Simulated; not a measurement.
HfPbO3:

```
Pb Hf O
1.0
     4.15548    0.00000    0.00000
     0.00000    4.15548    0.00000
     0.00000    0.00000    4.15548
Pb Hf O
1 1 3
Direct
  0.00000 0.00000 0.00000
  0.50000 0.50000 0.50000
  0.50000 0.50000 0.00000
  0.50000 0.00000 0.50000
  0.00000 0.50000 0.50000
```

The cell comes from a database or a generator and needn't be the stable form of this composition.

Program: an electronic-structure code. Alike in all runs: potentials or basis built-in PAW; no spin polarisation; cell as given; k mesh 7 × 7 × 7.

**Question.** Order these runs on this cell by their pressure, lowest first.
A. level LDA+U; U Hf d U = 4 eV; cutoff (eV) 420; smearing fermi-dirac 0.05 eV; hubbard projectors ortho-atomic (the default); double counting fll (the default)
B. level LDA; cutoff (eV) 420; smearing fermi-dirac 0.05 eV; points for each segment of the path 14
C. level BLYP; cutoff (eV) 420; smearing tetrahedron
D. level r2SCAN+rVV10; cutoff (eV) 500; smearing gaussian 0.05 eV
E. level PBEsol+U; U Hf d U = 3 eV; cutoff (eV) 420; smearing fermi-dirac 0.05 eV; hubbard projectors ortho-atomic (the default); double counting fll (the default)

**Answer.** B (-8.9 GPa), A (-6.6 GPa), D (-4.4 GPa), E (-2.7 GPa), C (5.9 GPa).

Caveats: the PAW data sets come from PBE, with cores solved anew for the run's functional, which leaves a small shift of forces and pressure; the density of states is complete only up to the lowest level of the last band computed (some runs); the potentials were made for another functional, which shifts forces and pressure (some runs).

Not every run made on this cell is shown here.

Timing: 5 timed runs behind this (inputs of 5 atoms) took 4.8 to 8.2 s of wall time each (median 5.9 s), on 2 threads of Arm Neoverse V1 or Arm Neoverse V2. Among them: LDA band structure, 5.7 s. Launch command: `dft run input.yaml --threads 2 --pin off --max-ram 5632MiB --backend cpu --events-out ev --progress --plain --runs-dir out`. The hosts were shared with other jobs. The program was a development build.
